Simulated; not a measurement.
# Nb3Ir: one candidate structure, part 2 of 3

Aim: relax Nb3Ir from this start, structure reported for this formula (Pm-3n, No. 223), and see where it ends.

DFT PBE, scalar-relativistic, plane waves, PAW. Earlier steps stand in the parts before.

## 3. Relaxing cell and atoms

input.yaml reads:

```yaml
crystal:
  lattice:
    - [5.134, 0.0, 0.0]
    - [0.0, 5.134, 0.0]
    - [0.0, 0.0, 5.134]
  atoms:
    - { symbol: Nb, position: [0.25, 0.0, 0.5] }
    - { symbol: Nb, position: [0.5, 0.75, 0.0] }
    - { symbol: Nb, position: [0.75, 0.0, 0.5] }
    - { symbol: Nb, position: [0.5, 0.25, 0.0] }
    - { symbol: Nb, position: [0.0, 0.5, 0.75] }
    - { symbol: Nb, position: [0.0, 0.5, 0.25] }
    - { symbol: Ir, position: [0.0, 0.0, 0.0] }
    - { symbol: Ir, position: [0.5, 0.5, 0.5] }
basis:
  ecutwfc: 420
kpoints:
  mp_grid: { grid: [8, 8, 8] }
hamiltonian:
  xc: pbe
scf:
  occupations: { method: gaussian, width: 0.1 }
output:
  forces: true
  stress: true
  eigenvalues: true
relax:
  adjacent_minimum: "off"
  f_tol: 0.01
  max_steps: 80
  cell: { stress_tol: 0.05 }
```

Run with:

```sh
dft run input.yaml --threads 1 --pin off --max-ram 2560MiB --backend cpu --events-out ev --progress --plain --runs-dir out
```

Output:

```text
Warning: RAYON_NUM_THREADS=1 ignored (pool sized by the plan → 1); use --threads N
Engine: dft, x86_64-unknown-linux-gnu
Pseudopotentials: kind: paw
Pseudopotential: Nb, paw, valence charge 13, recommended cutoff 420 eV (normal), Nb.paw
Pseudopotential: Ir, paw, valence charge 17, recommended cutoff 420 eV (normal), Ir.paw
Functional definition: PBE
  parameter kappa = 0.804
  parameter beta = 0.06672455060314922
  exchange = pbe_x(kappa = kappa, mu = beta*pi^2/3)
  correlation = pbe_c(beta = beta)
Crystal: 8 atoms, lattice volume = 135.322 Å³
Basis set: ecut = 420 eV, 2601 PW (Γ), exchange–correlation on 72×72×72 points (8 copies of the dense FFT grid, shifted against one another)
Bands: 68, of which v1, the nominal top of the filled ones, is band 56 counted from 1 (55 counted from 0)
Symmetry: 48 space group operations
Space group: Pm-3n (ITA 223), of the structure as read, at distance tolerance 5.1e-5 Å
k-points: 35 of 512
Non-local potential: Nb, projectors of the file, l = 0: 3, l = 1: 2, l = 2: 2, l = 3: 1
Non-local potential: Ir, projectors of the file, l = 0: 3, l = 1: 2, l = 2: 2, l = 3: 1
PAW form: soft (Blöchl's): semilocal exchange-correlation on the pseudo side does not see the compensation charge
PAW one-centre angular grid: Nb, 590 points (default); XC on 64 Gauss nodes
PAW one-centre angular grid: Ir, 590 points (default); XC on 64 Gauss nodes
Initial density: superposition of atomic densities (neutral atoms: chi_scale 0, normalization atom), corrected by the library's trained network
Initial wavefunctions: pseudopotential atomic-orbital guess
Functional: x = pbe(κ = 0.804, μ = 0.2195149727645171), c = pbe(β = 0.06672455060314922)
SCF iter   1: F=—  HF=-51187.781954 eV  |F-HF|=—  |Δ(HF+E_count)|=         —  Δρ=1.03e-2  dr2=1.90e-1  ethr=1.77e-3  ⟨swp⟩=4.3  Hψ=7539  notcnv=0  defer=1
preconditioner: auto → Kerker (q_TF=auto, 2.644 Å⁻¹)  [metal: Δε(μ)=0.013 eV  Ē_g=4.534 eV  σ=0.100 eV  W_gap=0.07  n_scr=32 (ndim 8)  ℏωp=22.1 eV  f_vac=0.000  D(μ)=4.58/eV (n_scr^D=32)]
SCF iter   2: F=—  HF=-51187.768178 eV  |F-HF|=—  |Δ(HF+E_count)|=   1.38e-2  Δρ=5.21e-3  dr2=4.46e-2  ethr=1.69e-4  ⟨swp⟩=1.0  Hψ=2765  notcnv=0  defer=3
SCF iter   3: F=—  HF=-51187.763756 eV  |F-HF|=—  |Δ(HF+E_count)|=   4.42e-3  Δρ=6.33e-4  dr2=3.37e-4  ethr=3.98e-5  ⟨swp⟩=2.0  Hψ=2706  notcnv=0  defer=3
SCF iter   4: F=—  HF=-51187.763804 eV  |F-HF|=—  |Δ(HF+E_count)|=   4.85e-5  Δρ=8.42e-5  dr2=8.97e-6  ethr=3.00e-7  ⟨swp⟩=2.7  Hψ=3998  notcnv=0  defer=3
SCF iter   5: F=—  HF=-51187.763783 eV  |F-HF|=—  |Δ(HF+E_count)|=   2.17e-5  Δρ=1.49e-5  dr2=2.40e-7  ethr=8.01e-9  ⟨swp⟩=2.2  Hψ=3306  notcnv=0  defer=3
SCF iter   6: F=-51187.763783 eV  HF=-51187.763783 eV  |F-HF|=3.13e-10  |Δ(HF+E_count)|=   4.96e-8  Δρ=2.94e-6  dr2=7.71e-9  ethr=8.93e-11  ⟨swp⟩=8.1  Hψ=8590  notcnv=0
SCF 1 converged in 6 iterations: F = -51187.763783 eV  dr2 = 7.71e-9
relax step   1: F+E_penalty+E_count = -51187.76378263 eV  Δ(F+E_penalty+E_count) = +0.000e0 eV  max|allowed force component| = 3.007e-17 eV/Å  Δτ_max = 0.0000 Å  P = +4.268 GPa  Ω = 135.322 Å³  (6 SCF iters, dr2 threshold 1.00e-7 eV, accepted)
Crystal: 8 atoms, lattice volume = 145.290 Å³
Basis set: ecut = 420 eV, 2897 PW (Γ), exchange–correlation on 72×72×72 points (8 copies of the dense FFT grid, shifted against one another)
Initial density: handed on by an earlier stage of this run
Initial wavefunctions: those handed on with the density
iter 1 solved again at ethr=2.68e-4 eV; its pass at ethr=3.10e-3 eV (dr2=3.00e-1 eV) is discarded
SCF iter   1: F=—  HF=-51187.573065 eV  |F-HF|=—  |Δ(HF+E_count)|=         —  Δρ=1.03e-2  dr2=3.04e-1  ethr=2.68e-4  ⟨swp⟩=1.0  Hψ=10710  notcnv=0
preconditioner: auto → Kerker (q_TF=auto, 2.612 Å⁻¹)  [metal: Δε(μ)=0.019 eV  Ē_g=4.248 eV  σ=0.100 eV  W_gap=0.11  n_scr=32 (ndim 8)  ℏωp=21.3 eV  f_vac=0.000  D(μ)=3.93/eV (n_scr^D=26)]
SCF iter   2: F=—  HF=-51187.547458 eV  |F-HF|=—  |Δ(HF+E_count)|=   2.56e-2  Δρ=4.72e-3  dr2=6.37e-2  ethr=2.68e-4  ⟨swp⟩=1.0  Hψ=2380  notcnv=0
SCF iter   3: F=—  HF=-51187.541383 eV  |F-HF|=—  |Δ(HF+E_count)|=   6.07e-3  Δρ=5.98e-4  dr2=3.39e-4  ethr=5.69e-5  ⟨swp⟩=2.0  Hψ=2698  notcnv=0
SCF iter   4: F=—  HF=-51187.541507 eV  |F-HF|=—  |Δ(HF+E_count)|=   1.24e-4  Δρ=1.15e-4  dr2=3.13e-5  ethr=3.03e-7  ⟨swp⟩=2.7  Hψ=4198  notcnv=0
SCF iter   5: F=—  HF=-51187.541504 eV  |F-HF|=—  |Δ(HF+E_count)|=   3.61e-6  Δρ=2.98e-5  dr2=1.85e-6  ethr=2.79e-8  ⟨swp⟩=2.0  Hψ=3148  notcnv=0
SCF iter   6: F=-51187.541503 eV  HF=-51187.541503 eV  |F-HF|=8.38e-9  |Δ(HF+E_count)|=   2.49e-7  Δρ=4.42e-6  dr2=2.85e-8  ethr=7.14e-10  ⟨swp⟩=5.2  Hψ=7927  notcnv=0
SCF 2 converged in 6 iterations: F = -51187.541503 eV  dr2 = 2.85e-8
relax step   2: F+E_penalty+E_count = -51187.54150341 eV  Δ(F+E_penalty+E_count) = +2.223e-1 eV  max|allowed force component| = 3.451e-17 eV/Å  Δτ_max = 0.0000 Å  P = -10.401 GPa  Ω = 145.290 Å³  energy of the carried Pulay correction = -2.639e-3 eV  (6 SCF iters, dr2 threshold 8.00e-7 eV, rejected (line search))
Crystal: 8 atoms, lattice volume = 138.078 Å³
Basis set: ecut = 420 eV, 2721 PW (Γ), exchange–correlation on 72×72×72 points (8 copies of the dense FFT grid, shifted against one another)
iter 1 solved again at ethr=1.15e-4 eV; its pass at ethr=3.10e-3 eV (dr2=1.29e-1 eV) is discarded
SCF iter   1: F=—  HF=-51187.809829 eV  |F-HF|=—  |Δ(HF+E_count)|=         —  Δρ=7.04e-3  dr2=1.31e-1  ethr=1.15e-4  ⟨swp⟩=1.0  Hψ=10645  notcnv=0
preconditioner: auto → Kerker (q_TF=auto, 2.635 Å⁻¹)  [metal: Δε(μ)=0.018 eV  Ē_g=4.430 eV  σ=0.100 eV  W_gap=0.10  n_scr=32 (ndim 8)  ℏωp=21.9 eV  f_vac=0.000  D(μ)=4.45/eV (n_scr^D=26)]
SCF iter   2: F=—  HF=-51187.798799 eV  |F-HF|=—  |Δ(HF+E_count)|=   1.10e-2  Δρ=3.32e-3  dr2=2.87e-2  ethr=1.15e-4  ⟨swp⟩=1.0  Hψ=2380  notcnv=0
SCF iter   3: F=—  HF=-51187.795949 eV  |F-HF|=—  |Δ(HF+E_count)|=   2.85e-3  Δρ=3.99e-4  dr2=1.68e-4  ethr=2.56e-5  ⟨swp⟩=2.0  Hψ=2710  notcnv=0
SCF iter   4: F=—  HF=-51187.795958 eV  |F-HF|=—  |Δ(HF+E_count)|=   9.00e-6  Δρ=5.97e-5  dr2=5.41e-6  ethr=1.50e-7  ⟨swp⟩=2.0  Hψ=4070  notcnv=0
SCF iter   5: F=—  HF=-51187.795965 eV  |F-HF|=—  |Δ(HF+E_count)|=   7.08e-6  Δρ=1.22e-5  dr2=2.03e-7  ethr=4.83e-9  ⟨swp⟩=2.8  Hψ=4429  notcnv=0
SCF iter   6: F=—  HF=-51187.795965 eV  |F-HF|=—  |Δ(HF+E_count)|=   4.54e-8  Δρ=2.74e-6  dr2=8.95e-9  ethr=1.81e-10  ⟨swp⟩=2.1  Hψ=3381  notcnv=0
SCF iter   7: F=—  HF=-51187.795965 eV  |F-HF|=—  |Δ(HF+E_count)|=  8.88e-10  Δρ=6.57e-7  dr2=4.87e-10  ethr=7.99e-12  ⟨swp⟩=2.3  Hψ=3687  notcnv=0
SCF iter   8: F=-51187.795965 eV  HF=-51187.795965 eV  |F-HF|=1.46e-11  |Δ(HF+E_count)|=  7.28e-12  Δρ=7.15e-8  dr2=5.58e-12  ethr=1.00e-12  ⟨swp⟩=4.6  Hψ=7470  notcnv=0
SCF 3 converged in 8 iterations: F = -51187.795965 eV  dr2 = 5.58e-12
relax step   3: F+E_penalty+E_count = -51187.79596455 eV  Δ(F+E_penalty+E_count) = -3.218e-2 eV  max|allowed force component| = 2.027e-17 eV/Å  Δτ_max = 0.0000 Å  P = -0.360 GPa  Ω = 138.078 Å³  energy of the carried Pulay correction = -7.489e-4 eV  (8 SCF iters, accepted)
Crystal: 8 atoms, lattice volume = 137.860 Å³
iter 1 solved again at ethr=1.10e-7 eV; its pass at ethr=3.10e-3 eV (dr2=1.23e-4 eV) is discarded
SCF iter   1: F=—  HF=-51187.796283 eV  |F-HF|=—  |Δ(HF+E_count)|=         —  Δρ=2.23e-4  dr2=1.32e-4  ethr=1.10e-7  ⟨swp⟩=2.1  Hψ=10073  notcnv=0
preconditioner: auto → Kerker (q_TF=auto, 2.635 Å⁻¹)  [metal: Δε(μ)=0.051 eV  Ē_g=4.462 eV  σ=0.100 eV  W_gap=0.27  n_scr=32 (ndim 8)  ℏωp=21.9 eV  f_vac=0.000  D(μ)=4.36/eV (n_scr^D=26)]
SCF iter   2: F=—  HF=-51187.796279 eV  |F-HF|=—  |Δ(HF+E_count)|=   4.73e-6  Δρ=1.05e-4  dr2=2.91e-5  ethr=1.10e-7  ⟨swp⟩=1.0  Hψ=2380  notcnv=0
iter 3 did not close the SCF: its close was put off for the readings that it lacked (scf_convergence_deferred on its scf_iter line)
SCF iter   3: F=-51187.796276 eV  HF=-51187.796276 eV  |F-HF|=5.59e-8  |Δ(HF+E_count)|=   2.90e-6  Δρ=1.26e-5  dr2=1.58e-7  ethr=2.59e-8  ⟨swp⟩=2.0  Hψ=2752  notcnv=0
iter 4 did not close the SCF: its close was put off for the readings that it lacked (scf_convergence_deferred on its scf_iter line)
SCF iter   4: F=-51187.796276 eV  HF=-51187.796276 eV  |F-HF|=3.83e-9  |Δ(HF+E_count)|=   1.45e-8  Δρ=2.01e-6  dr2=6.81e-9  ethr=1.41e-10  ⟨swp⟩=2.7  Hψ=4153  notcnv=0
iter 5 did not close the SCF: its close was put off for the readings that it lacked (scf_convergence_deferred on its scf_iter line)
SCF iter   5: F=-51187.796276 eV  HF=-51187.796276 eV  |F-HF|=1.24e-10  |Δ(HF+E_count)|=   1.03e-9  Δρ=4.35e-7  dr2=2.49e-10  ethr=6.08e-12  ⟨swp⟩=2.5  Hψ=3869  notcnv=0
SCF iter   6: F=-51187.796276 eV  HF=-51187.796276 eV  |F-HF|=2.18e-11  |Δ(HF+E_count)|=  4.37e-11  Δρ=9.11e-8  dr2=1.14e-11  ethr=1.00e-12  ⟨swp⟩=1.0  Hψ=4900  notcnv=0
SCF 4 converged in 6 iterations: F = -51187.796276 eV  dr2 = 1.14e-11
relax step   4: F+E_penalty+E_count = -51187.79627572 eV  Δ(F+E_penalty+E_count) = -3.112e-4 eV  max|allowed force component| = 5.753e-17 eV/Å  Δτ_max = 0.0000 Å  P = -0.011 GPa  Ω = 137.860 Å³  energy of the carried Pulay correction = -6.901e-4 eV  (6 SCF iters, dr2 threshold 3.23e-7 eV, accepted)
Initial wavefunctions: pseudopotential atomic-orbital guess (no wavefunctions were taken with the density)
iter 1 solved again at ethr=5.70e-8 eV; its pass at ethr=3.10e-3 eV (dr2=6.38e-5 eV) is discarded
SCF iter   1: F=—  HF=-51187.796893 eV  |F-HF|=—  |Δ(HF+E_count)|=         —  Δρ=1.02e-4  dr2=5.64e-7  ethr=5.70e-8  ⟨swp⟩=3.1  Hψ=13223  notcnv=0
preconditioner: auto → Kerker (q_TF=auto, 2.635 Å⁻¹)  [metal: Δε(μ)=0.052 eV  Ē_g=4.462 eV  σ=0.100 eV  W_gap=0.27  n_scr=32 (ndim 8)  ℏωp=21.9 eV  f_vac=0.000  D(μ)=4.36/eV (n_scr^D=26)]
SCF iter   2: F=—  HF=-51187.796921 eV  |F-HF|=—  |Δ(HF+E_count)|=   2.82e-5  Δρ=5.21e-5  dr2=1.45e-7  ethr=5.04e-10  ⟨swp⟩=2.2  Hψ=3644  notcnv=0
SCF iter   3: F=—  HF=-51187.796928 eV  |F-HF|=—  |Δ(HF+E_count)|=   6.58e-6  Δρ=1.07e-6  dr2=3.16e-10  ethr=1.29e-10  ⟨swp⟩=3.0  Hψ=4343  notcnv=0
iter 4 did not close the SCF: its close was put off for the readings that it lacked (scf_convergence_deferred on its scf_iter line)
SCF iter   4: F=-51187.796928 eV  HF=-51187.796928 eV  |F-HF|=2.18e-11  |Δ(HF+E_count)|=  9.46e-10  Δρ=2.43e-7  dr2=4.45e-11  ethr=1.00e-12  ⟨swp⟩=1.0  Hψ=2380  notcnv=0
iter 5 did not close the SCF: its close was put off for the readings that it lacked (scf_convergence_deferred on its scf_iter line)
SCF iter   5: F=-51187.796928 eV  HF=-51187.796928 eV  |F-HF|=0.00e0  |Δ(HF+E_count)|=    0.00e0  Δρ=3.28e-8  dr2=8.61e-13  ethr=1.00e-12  ⟨swp⟩=1.0  Hψ=2380  notcnv=0
iter 6 did not close the SCF: its close was put off for the readings that it lacked (scf_convergence_deferred on its scf_iter line)
SCF iter   6: F=-51187.796928 eV  HF=-51187.796928 eV  |F-HF|=2.18e-11  |Δ(HF+E_count)|=  7.28e-12  Δρ=7.70e-9  dr2=5.90e-14  ethr=1.00e-12  ⟨swp⟩=1.0  Hψ=2380  notcnv=0
iter 7 did not close the SCF: its close was put off for the readings that it lacked (scf_convergence_deferred on its scf_iter line)
SCF iter   7: F=-51187.796928 eV  HF=-51187.796928 eV  |F-HF|=1.46e-11  |Δ(HF+E_count)|=  7.28e-12  Δρ=8.02e-10  dr2=5.18e-16  ethr=1.00e-12  ⟨swp⟩=1.0  Hψ=2380  notcnv=0
SCF iter   8: F=-51187.796928 eV  HF=-51187.796928 eV  |F-HF|=7.28e-12  |Δ(HF+E_count)|=    0.00e0  Δρ=2.04e-10  dr2=3.39e-17  ethr=1.00e-12  ⟨swp⟩=1.0  Hψ=4900  notcnv=0
SCF 5 converged in 8 iterations: F = -51187.796928 eV  dr2 = 3.39e-17
relax step   5: F+E_penalty+E_count = -51187.79692783 eV  Δ(F+E_penalty+E_count) = -6.521e-4 eV  max|allowed force component| = 3.433e-17 eV/Å  Δτ_max = 0.0000 Å  P = -0.014 GPa  Ω = 137.860 Å³  stress off target by 1.38e-2 GPa  SCF on the basis re-selected at this cell (its energy is not comparable with the rows above)  (8 SCF iters)
basis re-selected at this cell: Δ(F+E_penalty+E_count) = -6.521e-4 eV, ΔP = -0.003 GPa vs the last step (what re-selecting the basis moved, of the pressure what is left beyond the Pulay correction that the steps carried, after the strain that the cell walked since its last selection, with what the two solves' SCF thresholds leave and, on support functions, any second-order correction that the steps lacked; it is no measure of the basis error at this ecutwfc). This SCF's stress stands 1.38e-2 GPa from its target on what of the cell is left free (relax.cell.stress_tol is 5.00e-2 GPa) and its largest allowed force component is 3.43e-17 eV/Å (relax.f_tol is 1.00e-2 eV/Å): within both
SCF converged after 8 iterations
Free energy (F): -51187.796928 eV
Harris-Foulkes:  -51187.796928 eV  (|F-HF|=7.28e-12)
Internal energy: -51187.775146 eV  (E = F + TS)
E sigma→0 (E₀):  -51187.786037 eV
Entropy (-TS):   -0.021782 eV (-2.723 meV/atom)
Fermi energy:    19.394595 eV
--- Per-component energies (eV) ---
  E_band       = -687.300459
  E_kinetic    = 3608.522276
  E_local      = -6804.801196  (includes V_loc(G=0)·N_el)
  E_nonlocal   = 858.763408
  E_hartree    = 2318.446259
  E_xc         = -1590.535460
  E_vxc        = -1879.608028  (∫ρ·V_xc dr)
  E_paw        = -36885.173791  (= ΣΔE_a)
  E_vpaw       = -1107.069608  (= ΣTr[D̂ρ^β])
  E_aug_tail   = 0.000173  (compensation charges beyond the density's cutoff)
  E_ewald      = -12692.996813
  E_smearing   = -0.021782  (= −TS)
  E_closure    = -0.000000  (closes the sum)
  Σ components = -51187.796928   (vs F -51187.796928, Δ=0.00e0)
--- Forces (eV/Å), atoms counted from 1 ---
  atom   1  Nb     0.00000000     0.00000000    -0.00000000
  atom   2  Nb     0.00000000     0.00000000     0.00000000
  atom   3  Nb    -0.00000000    -0.00000000     0.00000000
  atom   4  Nb    -0.00000000     0.00000000    -0.00000000
  atom   5  Nb     0.00000000    -0.00000000     0.00000000
  atom   6  Nb    -0.00000000     0.00000000    -0.00000000
  atom   7  Ir     0.00000000    -0.00000000    -0.00000000
  atom   8  Ir     0.00000000     0.00000000     0.00000000
  max |Σ_I F_I| component: 5.84e-17 eV/Å
--- Stress (GPa, compression-positive) ---
       -0.013836      -0.000000      -0.000000
       -0.000000      -0.013836      -0.000000
       -0.000000      -0.000000      -0.013836
  P = ⅓ Tr σ = -0.0138 GPa (-0.138 kbar)
--- Band table (eV; the first three rows and the last of 35) ---
  k-point 0: bands = ["-72.9219", "-72.9219", "-35.5354", "-35.4395", "-35.4395", "-35.1651", "-35.1651", "-35.1651", "-29.7590", "-29.7590", "-29.7590", "-29.7589", "-29.7589", "-29.7589", "-12.5003", "-12.5003", "-12.3128", "-11.7871", "-11.7871", "-11.7871", "-11.3645", "-11.3645", "-11.3645", "-11.3267", "-11.3267", "-11.3267", "-11.2251", "-11.2251", "-11.2251", "-10.3793", "-10.3793", "-10.3793", "12.0341", "14.6631", "14.8527", "14.8527", "15.7557", "15.7557", "15.7557", "16.0794", "16.0794", "16.0794", "16.3822", "16.3822", "16.8296", "16.9019", "16.9019", "16.9019", "17.2314", "17.2314", "17.2314", "17.6366", "18.0587", "18.0587", "18.4981", "18.4981", "18.4981", "20.0255", "20.0255", "20.3431", "20.3431", "20.3431", "21.7094", "21.7094", "21.7094", "22.7857", "22.7857", "23.5403"]
  k-point 1: bands = ["-72.9219", "-72.9219", "-35.5296", "-35.4425", "-35.4318", "-35.1768", "-35.1650", "-35.1650", "-29.7591", "-29.7591", "-29.7589", "-29.7589", "-29.7586", "-29.7585", "-12.4972", "-12.4629", "-12.2876", "-11.7855", "-11.7855", "-11.7669", "-11.3879", "-11.3879", "-11.3592", "-11.3442", "-11.2984", "-11.2984", "-11.2309", "-11.2309", "-11.2305", "-10.4660", "-10.3795", "-10.3795", "12.1597", "14.5223", "14.8198", "14.9655", "15.6317", "15.6317", "15.7695", "16.1087", "16.1497", "16.2256", "16.2256", "16.6576", "16.7138", "16.7806", "16.7806", "16.8433", "17.3030", "17.3030", "17.3089", "17.9076", "18.0300", "18.1722", "18.3051", "18.6082", "18.6082", "19.8783", "20.0950", "20.3208", "20.3311", "20.3311", "21.7550", "21.7550", "21.9648", "22.6265", "22.6366", "23.4907"]
  k-point 2: bands = ["-72.9219", "-72.9219", "-35.5150", "-35.4508", "-35.4075", "-35.2099", "-35.1649", "-35.1649", "-29.7593", "-29.7593", "-29.7589", "-29.7589", "-29.7577", "-29.7576", "-12.4883", "-12.4311", "-12.1353", "-11.7819", "-11.7819", "-11.7122", "-11.4121", "-11.4121", "-11.3937", "-11.3443", "-11.2642", "-11.2642", "-11.2457", "-11.2430", "-11.2430", "-10.7086", "-10.3801", "-10.3801", "12.5163", "14.2844", "14.7429", "15.2261", "15.4540", "15.4540", "15.6670", "15.8130", "16.0762", "16.3399", "16.3399", "16.4285", "16.7322", "16.7322", "16.9809", "17.2289", "17.3256", "17.4166", "17.4166", "17.9133", "18.0309", "18.4284", "18.5645", "18.8321", "18.8321", "19.6018", "20.2085", "20.2085", "20.2272", "20.2286", "21.8829", "21.8829", "22.3033", "22.3587", "22.3815", "23.4645"]
  k-point 34: bands = ["-72.9219", "-72.9219", "-35.3218", "-35.3218", "-35.3218", "-35.3218", "-35.3218", "-35.3218", "-29.7570", "-29.7570", "-29.7570", "-29.7570", "-29.7570", "-29.7570", "-11.7121", "-11.7121", "-11.5787", "-11.5787", "-11.5787", "-11.5787", "-11.5787", "-11.5787", "-11.3070", "-11.3070", "-11.3070", "-11.3070", "-11.3070", "-11.3070", "-11.2953", "-11.2953", "-11.2953", "-11.2953", "15.0165", "15.0165", "15.1062", "15.1062", "15.1062", "15.1062", "15.1062", "15.1062", "15.7356", "15.7356", "15.7356", "15.7356", "17.6131", "17.6131", "17.6131", "17.6131", "17.6131", "17.6131", "18.7060", "18.7060", "18.7060", "18.7060", "18.7060", "18.7060", "20.6272", "20.6272", "20.6272", "20.6272", "20.6272", "20.6272", "21.6741", "21.6741", "21.6741", "21.6741", "22.2397", "22.2397"]
--- Relaxed structure (4 steps of the walk, 3 accepted, 1 SCFs on fresh bases) ---
  F+E_penalty+E_count = -51187.79692783 eV   max|allowed force component| = 3.433e-17 eV/Å   (the final SCF, on the basis selected at the relaxed cell)
  cell:  # Å, volume = 137.8598 Å³
    - [5.165899069066491, -4.493836536903551e-34, 1.2839532962581572e-34]
    - [-5.135813185032629e-34, 5.165899069066491, -6.419766481290786e-35]
    - [1.2839532962581572e-34, -6.419766481290786e-35, 5.165899069066491]
  atoms:
    - { symbol: Nb, position: [0.25, 3.043066533955736e-35, 0.5] }
    - { symbol: Nb, position: [0.5, 0.7500000000000001, 2.5888045955000647e-36] }
    - { symbol: Nb, position: [0.7500000000000001, -1.611897200971741e-36, 0.5] }
    - { symbol: Nb, position: [0.5, 0.25, -5.372990669905763e-37] }
    - { symbol: Nb, position: [-2.039294186077887e-36, 0.5, 0.7500000000000001] }
    - { symbol: Nb, position: [-2.0392941860778882e-36, 0.5, 0.25] }
    - { symbol: Ir, position: [-8.14496540187992e-36, -6.349898064434112e-37, -9.2806202480191e-37] }
    - { symbol: Ir, position: [0.5, 0.5, 0.5] }
```

Wall time 2.9 min (1 thread of Intel Xeon Platinum 8259CL at 2.50GHz (Skylake/Cascade Lake), shared host); peak memory 0.62 GiB.

Relaxation path:

```
step  energy from step 1 (eV/cell)  largest force component (eV/Å)  pressure (GPa)  volume (Å³)
   1                        0.0000                          0.0000            4.27       135.32
   2                        0.2223                          0.0000          -10.40       145.29
   3                       -0.0322                          0.0000           -0.36       138.08
   4                       -0.0325                          0.0000           -0.01       137.86
   5                       -0.0331                          0.0000           -0.01       137.86
```

Step 1 is the start. Step 5 repeats the geometry before it on a plane-wave basis chosen anew for that cell, so its energy need not be comparable with the rows above. Step 2 was tried and not accepted.

|  | before | after | change |
| --- | --- | --- | --- |
| a (Å) | 5.134 | 5.166 | +0.6 % |
| b (Å) | 5.134 | 5.166 | +0.6 % |
| c (Å) | 5.134 | 5.166 | +0.6 % |
| volume (Å³/atom) | 16.92 | 17.23 | +1.9 % |
| shortest distance (Å) | 2.567 | 2.583 | +0.6 % |
| space group (0.01 Å) | Pm-3n | Pm-3n | same |

The run keeps the 48 symmetry operations of the start, so it could not have lowered the symmetry.

(Continued in part 3 of 3.)
